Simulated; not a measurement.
**LaTe: response to strain**

LaTe is deformed so: equal xx and yy strain of +1 %. What stress and forces result, by LAPW, PAW and all-electron datasets made for the crystal?

Method: DFT LDA, scalar-relativistic.

## 1. The starting structure

It takes space group Fm-3m (No. 225, cubic). The conventional cell has a = 6.422 Å, b = 6.422 Å, c = 6.422 Å, α = 90.00°, β = 90.00°, γ = 90.00°. La (site symmetry m-3m) has 6 Te at 3.21 Å as nearest neighbours. Te (site symmetry m-3m) is surrounded by 6 La at 3.21 Å.

Coordinates:

```
La Te
1.0
     0.00000    3.21100    3.21100
     3.21100    0.00000    3.21100
     3.21100    3.21100    0.00000
La Te
1 1
Direct
  0.00000 0.00000 0.00000
  0.50000 0.50000 0.50000
```

Atoms are numbered in the order of the input: La1, Te2.

## 2. The deformed structure

Space group Fm-3m before, I4/mmm after.

## 3. All-electron LAPW

input.yaml

```yaml
crystal:
  lattice:
    - [0.0, 3.24311, 3.211]
    - [3.24311, 0.0, 3.211]
    - [3.24311, 3.24311, 0.0]
  atoms:
    - { symbol: La, position: [0.0, 0.0, 0.0] }
    - { symbol: Te, position: [0.5, 0.5, 0.5] }
kpoints:
  mp_grid: { grid: [10, 10, 10] }
  band_path:
    path:
      - [0.0, 0.0, 0.0]
      - [0.0, 0.5, 0.5]
      - [0.25, 0.75, 0.5]
      - [0.0, 0.5, 0.0]
      - [0.0, 0.0, 0.0]
      - [0.5, 0.5, 0.0]
      - [0.3775125, 0.6224875, 0.0]
      - [-0.3775125, 0.3775125, 0.0]
      - [0.0, 0.0, 0.0]
    npoints: 5
scf:
  occupations: { method: fermi_dirac, width: 0.08 }
hamiltonian:
  xc: lda
  pseudopotentials: { kind: all_electron, lapw: { basis_error: 0.001 } }
output:
  forces: true
  stress: true
  eigenvalues: true
```

On the command line:

```sh
$ dft run input.yaml --threads 1 --pin off --max-ram 3072MiB --backend cpu --events-out ev --progress --plain --runs-dir out
```

What it wrote:

```text
LAPW: plane waves up to 6.547 Å⁻¹, error target 1.0e-3 eV per atom; small_component_spin mean_spin; Te in spheres of 1.629 Å, 24 of its electrons in bands, Dirac shells []; La in spheres of 1.582 Å, 29 of its electrons in bands, Dirac shells []
Engine: dft
Pseudopotentials: kind: all_electron
Pseudopotential: La, LAPW, valence charge 29, Koelling and Harmon's equation, gaussian nucleus
Pseudopotential: Te, LAPW, valence charge 24, Koelling and Harmon's equation, gaussian nucleus
Functional definition: SPW92
  exchange = slater_x
  correlation = pw_c
Crystal: 2 atoms, lattice volume = 67.545 Å³
Basis set: ecut = 163.3091880531706 eV, 331 PW (Γ), exchange–correlation at level 2
Bands: 32, of which v1, the nominal top of the filled ones, is band 27 counted from 1 (26 counted from 0)
Symmetry: 16 space group operations
Space group: I4/mmm (ITA 139), of the structure as read, at distance tolerance 4.1e-5 Å
k-points: 102 of 1000
Non-local potential: La, projectors of the file, none
Non-local potential: Te, projectors of the file, none
Initial density: superposition of atomic densities (chi_scale 0.1, normalization cell, long waves kept (reshape's long-wave potential 0.00 eV rms))
Initial wavefunctions: plane waves of lowest kinetic energy (no species holds an atomic orbital)
Functional: x = slater, c = lda
iter 1 solved again at ethr=1.90e-4 eV; its pass at ethr=1.00e-1 eV (dr2=1.01e-1 eV) is discarded
SCF iter   1: F=—  HF=-415669.473217 eV  |F-HF|=—  |Δ(HF+E_count)|=         —  Δρ=9.01e-3  dr2=1.01e-1  ethr=1.90e-4  ⟨swp⟩=3.1  Hψ=21492  notcnv=0
preconditioner: auto → Kerker (q_TF=auto, 2.620 Å⁻¹)  [metal: Δε(μ)=0.011 eV  Ē_g=5.872 eV  σ=0.080 eV  W_gap=0.04  n_scr=14 (ndim 8)  ℏωp=13.6 eV  f_vac=0.000  D(μ)=1.82/eV (n_scr^D=14)]
SCF iter   2: F=—  HF=-415669.449055 eV  |F-HF|=—  |Δ(HF+E_count)|=   2.42e-2  Δρ=8.05e-3  dr2=1.06e-1  ethr=1.90e-4  ⟨swp⟩=3.0  Hψ=10923  notcnv=0
SCF iter   3: F=—  HF=-415669.428139 eV  |F-HF|=—  |Δ(HF+E_count)|=   2.09e-2  Δρ=5.83e-3  dr2=5.46e-2  ethr=1.90e-4  ⟨swp⟩=2.0  Hψ=10846  notcnv=0
iter 4 solved again at ethr=9.49e-6 eV; its pass at ethr=1.03e-4 eV (dr2=5.03e-3 eV) is discarded
SCF iter   4: F=—  HF=-415669.418931 eV  |F-HF|=—  |Δ(HF+E_count)|=   9.21e-3  Δρ=1.78e-3  dr2=5.02e-3  ethr=9.49e-6  ⟨swp⟩=2.0  Hψ=17393  notcnv=0
SCF iter   5: F=—  HF=-415669.419119 eV  |F-HF|=—  |Δ(HF+E_count)|=   1.88e-4  Δρ=6.92e-4  dr2=8.49e-4  ethr=9.48e-6  ⟨swp⟩=2.0  Hψ=10659  notcnv=0
SCF iter   6: F=—  HF=-415669.418236 eV  |F-HF|=—  |Δ(HF+E_count)|=   8.83e-4  Δρ=3.30e-4  dr2=8.07e-5  ethr=1.60e-6  ⟨swp⟩=2.2  Hψ=10678  notcnv=0
SCF iter   7: F=—  HF=-415669.418233 eV  |F-HF|=—  |Δ(HF+E_count)|=   3.27e-6  Δρ=1.41e-4  dr2=1.71e-5  ethr=1.52e-7  ⟨swp⟩=3.0  Hψ=10778  notcnv=0
SCF iter   8: F=—  HF=-415669.418233 eV  |F-HF|=—  |Δ(HF+E_count)|=   6.87e-7  Δρ=2.81e-5  dr2=1.09e-6  ethr=3.23e-8  ⟨swp⟩=2.9  Hψ=10752  notcnv=0
SCF iter   9: F=-415669.418232 eV  HF=-415669.418232 eV  |F-HF|=1.16e-7  |Δ(HF+E_count)|=   1.72e-6  Δρ=7.11e-6  dr2=8.53e-8  ethr=2.05e-9  ⟨swp⟩=3.0  Hψ=10802  notcnv=0
SCF 1 converged in 9 iterations: F = -415669.418232 eV  dr2 = 8.53e-8
NSCF: frozen V_eff on 41 k-points
SCF converged after 9 iterations
Free energy (F): -415669.418232 eV
Harris-Foulkes:  -415669.418232 eV  (|F-HF|=1.16e-7)
Internal energy: -415669.385201 eV  (E = F + TS)
E sigma→0 (E₀):  -415669.401716 eV
Entropy (-TS):   -0.033031 eV (-16.515 meV/atom)
Fermi energy:    13.751496 eV
--- Per-component energies (eV) ---
  E_band       = -3490.171480
  E_kinetic    = 441621.980512
  E_xc         = -10013.047787
  E_electrostatic = -847278.317926  (all electrons and nuclei)
  E_smearing   = -0.033031  (= −TS)
  E_closure    = 0.000000  (closes the sum)
  E_atoms      = -415656.869405  (free atoms, spherical and without spin; not in F)
  Σ components = -415669.418232   (vs F -415669.418232, Δ=0.00e0)
  Basis errors (estimates in eV, not in F): energy 3.7e-4 per atom: plane waves 3.5e-4 (2.0e-4 summed), levels above the bands 4.6e-9, relativity 5.4e-9, radial functions 1.9e-5, core shells 3.8e-11; eigenvalues (radial functions only) 1.6e-6; not estimated: angular momenta, meshes, grids; target (lapw.basis_error) 1.0e-3; muffin-tin radii Te 1.629 Å, La 1.582 Å
--- Forces (eV/Å), atoms counted from 1 ---
  atom   1  La     0.00000000     0.00000000     0.00000000
  atom   2  Te     0.00000000     0.00000000    -0.00000000
  max |Σ_I F_I| component: 5.92e-31 eV/Å
--- Stress (GPa, compression-positive) ---
       -3.587353       0.000000       0.000000
        0.000000      -3.587353      -0.000000
        0.000000      -0.000000      -2.360669
  P = ⅓ Tr σ = -3.1785 GPa (-31.785 kbar)
--- Band table (eV; the first three rows and the last of 102) ---
  k-point 0: bands = ["-245.5384", "-179.4148", "-179.4148", "-179.4087", "-145.7000", "-95.9211", "-95.9211", "-95.9180", "-83.7981", "-83.7941", "-83.7941", "-83.7930", "-83.7871", "-23.5426", "-23.5413", "-23.5204", "-23.5185", "-23.5185", "-19.7214", "-3.3331", "-3.3264", "-3.3264", "1.3937", "11.4360", "11.4360", "11.4669", "13.7207", "13.7207", "13.7922", "14.3843", "14.4215", "14.6990"]
  k-point 1: bands = ["-245.5384", "-179.4148", "-179.4148", "-179.4087", "-145.7000", "-95.9211", "-95.9211", "-95.9180", "-83.7981", "-83.7941", "-83.7941", "-83.7930", "-83.7871", "-23.5426", "-23.5413", "-23.5204", "-23.5185", "-23.5184", "-19.7194", "-3.3788", "-3.3313", "-3.3278", "1.4923", "10.9986", "11.1959", "11.2141", "13.7544", "13.8437", "13.8910", "14.5957", "14.6290", "14.7958"]
  k-point 2: bands = ["-245.5384", "-179.4148", "-179.4148", "-179.4087", "-145.7000", "-95.9211", "-95.9211", "-95.9180", "-83.7981", "-83.7941", "-83.7941", "-83.7930", "-83.7871", "-23.5427", "-23.5414", "-23.5203", "-23.5184", "-23.5183", "-19.7142", "-3.5024", "-3.3334", "-3.3316", "1.7503", "10.1357", "10.7205", "10.7309", "13.8130", "14.1474", "14.1783", "14.8520", "14.8688", "14.9449"]
  k-point 101: bands = ["-245.5384", "-179.4148", "-179.4148", "-179.4087", "-145.7000", "-95.9211", "-95.9211", "-95.9180", "-83.7981", "-83.7941", "-83.7941", "-83.7930", "-83.7871", "-23.5446", "-23.5422", "-23.5207", "-23.5175", "-23.5175", "-19.6880", "-3.6135", "-3.4418", "-3.4418", "1.7322", "10.1645", "11.0233", "11.0233", "12.1842", "14.8699", "14.8775", "14.9566", "14.9566", "15.0801"]
```

It took 36 s on 1 thread of Arm Neoverse V1, shared host; peak memory 0.45 GiB.

Result: pressure -3.18 GPa; no gap.

## 4. Frozen-core PAW

input.yaml

```yaml
crystal:
  lattice:
    - [0.0, 3.24311, 3.211]
    - [3.24311, 0.0, 3.211]
    - [3.24311, 3.24311, 0.0]
  atoms:
    - { symbol: La, position: [0.0, 0.0, 0.0] }
    - { symbol: Te, position: [0.5, 0.5, 0.5] }
kpoints:
  mp_grid: { grid: [10, 10, 10] }
scf:
  occupations: { method: fermi_dirac, width: 0.08 }
hamiltonian:
  xc: lda
  pseudopotentials: { kind: paw }
output:
  forces: true
  stress: true
  eigenvalues: true
  efg: { contact_densities: true }
```

On the command line:

```sh
$ dft run input.yaml --threads 1 --pin off --max-ram 3072MiB --backend cpu --events-out ev --progress --plain --runs-dir out
```

What it wrote:

```text
Te, La: output.efg is read without spin–orbit coupling, which moves field gradients at and beside such atoms by some per cent and up to a factor of two; PAW files take it under magnetization.noncollinear and magnetization.spin_orbit
[... 1 set-up line as earlier in the session ...]
Pseudopotentials: kind: paw
Pseudopotential: La, paw, valence charge 11, recommended cutoff 420 eV (normal)
Pseudopotential: Te, paw, valence charge 16, recommended cutoff 420 eV (normal)
[... 3 set-up lines as earlier in the session ...]
Crystal: 2 atoms, lattice volume = 67.545 Å³
Basis set: ecut = 420 eV, 1355 PW (Γ)
Bands: 18, of which v1, the nominal top of the filled ones, is band 14 counted from 1 (13 counted from 0)
[... 2 set-up lines as earlier in the session ...]
k-points: 102 of 1000
Non-local potential: La, projectors of the file, l = 0: 3, l = 1: 2, l = 2: 2, l = 3: 3
Non-local potential: Te, projectors of the file, l = 0: 2, l = 1: 2, l = 2: 2, l = 3: 2
PAW form: soft (Blöchl's): semilocal exchange-correlation on the pseudo side does not see the compensation charge
PAW frozen core: La, regenerated for the run's functional, and the local potential with it (the file was generated under x = pbe(κ = 0.804, μ = 0.2195149727645171), c = pbe(β = 0.06672455060314922))
PAW frozen core: Te, regenerated for the run's functional, and the local potential with it (the file was generated under x = pbe(κ = 0.804, μ = 0.2195149727645171), c = pbe(β = 0.06672455060314922))
PAW one-centre angular grid: La, 590 points (default); XC on 64 Gauss nodes
PAW one-centre angular grid: Te, 590 points (default); XC on 64 Gauss nodes
Initial density: superposition of atomic densities (neutral atoms: chi_scale 0, normalization atom), corrected by the library's trained network
Initial wavefunctions: pseudopotential atomic-orbital guess
[... 1 set-up line as earlier in the session ...]
SCF iter   1: F=—  HF=-12906.555349 eV  |F-HF|=—  |Δ(HF+E_count)|=         —  Δρ=4.07e-3  dr2=4.68e-3  ethr=1.77e-3  ⟨swp⟩=5.8  Hψ=8792  notcnv=0
preconditioner: auto → Kerker (q_TF=auto, 2.342 Å⁻¹)  [metal: Δε(μ)=0.010 eV  Ē_g=6.049 eV  σ=0.080 eV  W_gap=0.03  n_scr=14 (ndim 8)  ℏωp=13.6 eV  f_vac=0.000  D(μ)=1.62/eV (n_scr^D=14)]
SCF iter   2: F=—  HF=-12906.553537 eV  |F-HF|=—  |Δ(HF+E_count)|=   1.81e-3  Δρ=2.14e-3  dr2=1.18e-3  ethr=1.73e-5  ⟨swp⟩=2.2  Hψ=3771  notcnv=0
SCF iter   3: F=—  HF=-12906.553462 eV  |F-HF|=—  |Δ(HF+E_count)|=   7.45e-5  Δρ=4.11e-4  dr2=7.82e-5  ethr=4.39e-6  ⟨swp⟩=2.6  Hψ=3272  notcnv=0
SCF iter   4: F=—  HF=-12906.553468 eV  |F-HF|=—  |Δ(HF+E_count)|=   5.98e-6  Δρ=1.05e-4  dr2=8.29e-6  ethr=2.89e-7  ⟨swp⟩=2.0  Hψ=3183  notcnv=0
SCF iter   5: F=—  HF=-12906.553468 eV  |F-HF|=—  |Δ(HF+E_count)|=   4.85e-7  Δρ=3.54e-5  dr2=1.07e-6  ethr=3.07e-8  ⟨swp⟩=3.0  Hψ=3299  notcnv=0
SCF iter   6: F=-12906.553468 eV  HF=-12906.553468 eV  |F-HF|=5.08e-9  |Δ(HF+E_count)|=   5.48e-8  Δρ=5.28e-6  dr2=2.88e-8  ethr=3.70e-10  ⟨swp⟩=4.1  Hψ=8848  notcnv=0
SCF 1 converged in 6 iterations: F = -12906.553468 eV  dr2 = 2.88e-8
SCF converged after 6 iterations
Free energy (F): -12906.553468 eV
Harris-Foulkes:  -12906.553468 eV  (|F-HF|=5.08e-9)
Internal energy: -12906.520398 eV  (E = F + TS)
E sigma→0 (E₀):  -12906.536933 eV
Entropy (-TS):   -0.033069 eV (-16.535 meV/atom)
Fermi energy:    11.081261 eV
--- Per-component energies (eV) ---
  E_band       = -290.075941
  E_kinetic    = 373.741603
  E_local      = -1659.413385  (includes V_loc(G=0)·N_el)
  E_nonlocal   = -203.230217
  E_hartree    = 951.844619
  E_xc         = -262.291824
  E_vxc        = -252.475393  (∫ρ·V_xc dr)
  E_paw        = -9756.011885  (= ΣΔE_a)
  E_vpaw       = -452.391904  (= ΣTr[D̂ρ^β])
  E_aug_tail   = -0.000182  (compensation charges beyond the density's cutoff)
  E_ewald      = -2352.160505
  E_core_change = 1.001378  (= ΣΔE_core)
  E_smearing   = -0.033069  (= −TS)
  E_closure    = 0.000000  (closes the sum)
  Σ components = -12906.553468   (vs F -12906.553468, Δ=0.00e0)
--- Forces (eV/Å), atoms counted from 1 ---
  atom   1  La    -0.00000000     0.00000000     0.00000000
  atom   2  Te     0.00000000     0.00000000    -0.00000000
  max |Σ_I F_I| component: 2.37e-29 eV/Å
--- Stress (GPa, compression-positive) ---
       -3.614116       0.000000       0.000000
        0.000000      -3.614116      -0.000000
        0.000000       0.000000      -2.389453
  P = ⅓ Tr σ = -3.2059 GPa (-32.059 kbar)
--- PAW observables at the nuclei: V_zz in 10²¹ V/m², potentials from the cell's mean, atoms counted from 1 ---
  atom   1  La V_zz =    -1.416717   η = 0.0000   by run symmetry: allowed
            electrostatic potential = -9875.897663 V   contact ρ = 2238417.410425 e/Å³
  atom   2  Te V_zz =    -1.530464   η = 0.0000   by run symmetry: allowed
            electrostatic potential = -8650.126436 V   contact ρ = 1462928.891853 e/Å³
--- Band table (eV; the first three rows and the last of 102) ---
  k-point 0: bands = ["-26.2337", "-26.2321", "-26.2117", "-26.2095", "-26.2095", "-22.3940", "-6.0036", "-5.9970", "-5.9970", "-1.2771", "8.7657", "8.7657", "8.7967", "11.0515", "11.0515", "11.1231", "11.7152", "11.7524"]
  k-point 1: bands = ["-26.2337", "-26.2321", "-26.2116", "-26.2095", "-26.2095", "-22.3920", "-6.0493", "-6.0018", "-5.9984", "-1.1785", "8.3284", "8.5257", "8.5439", "11.0848", "11.1744", "11.2217", "11.9251", "11.9584"]
  k-point 2: bands = ["-26.2337", "-26.2322", "-26.2116", "-26.2094", "-26.2093", "-22.3868", "-6.1728", "-6.0039", "-6.0022", "-0.9206", "7.4657", "8.0503", "8.0608", "11.1428", "11.4776", "11.5085", "12.1784", "12.1954"]
  k-point 101: bands = ["-26.2353", "-26.2332", "-26.2120", "-26.2085", "-26.2085", "-22.3606", "-6.2839", "-6.1124", "-6.1124", "-0.9392", "7.4946", "8.3532", "8.3532", "9.5147", "12.1954", "12.2022", "12.2816", "12.2816"]
```

Wall time 11 s (1 thread of Arm Neoverse V1, shared host); peak memory 0.47 GiB.

Read from it: pressure -3.21 GPa; no gap; Vzz La1 -1.42 (η = 0.00), Te2 -1.53 (η = 0.00) (10²¹ V/m²).

[end of part 1 of 2]
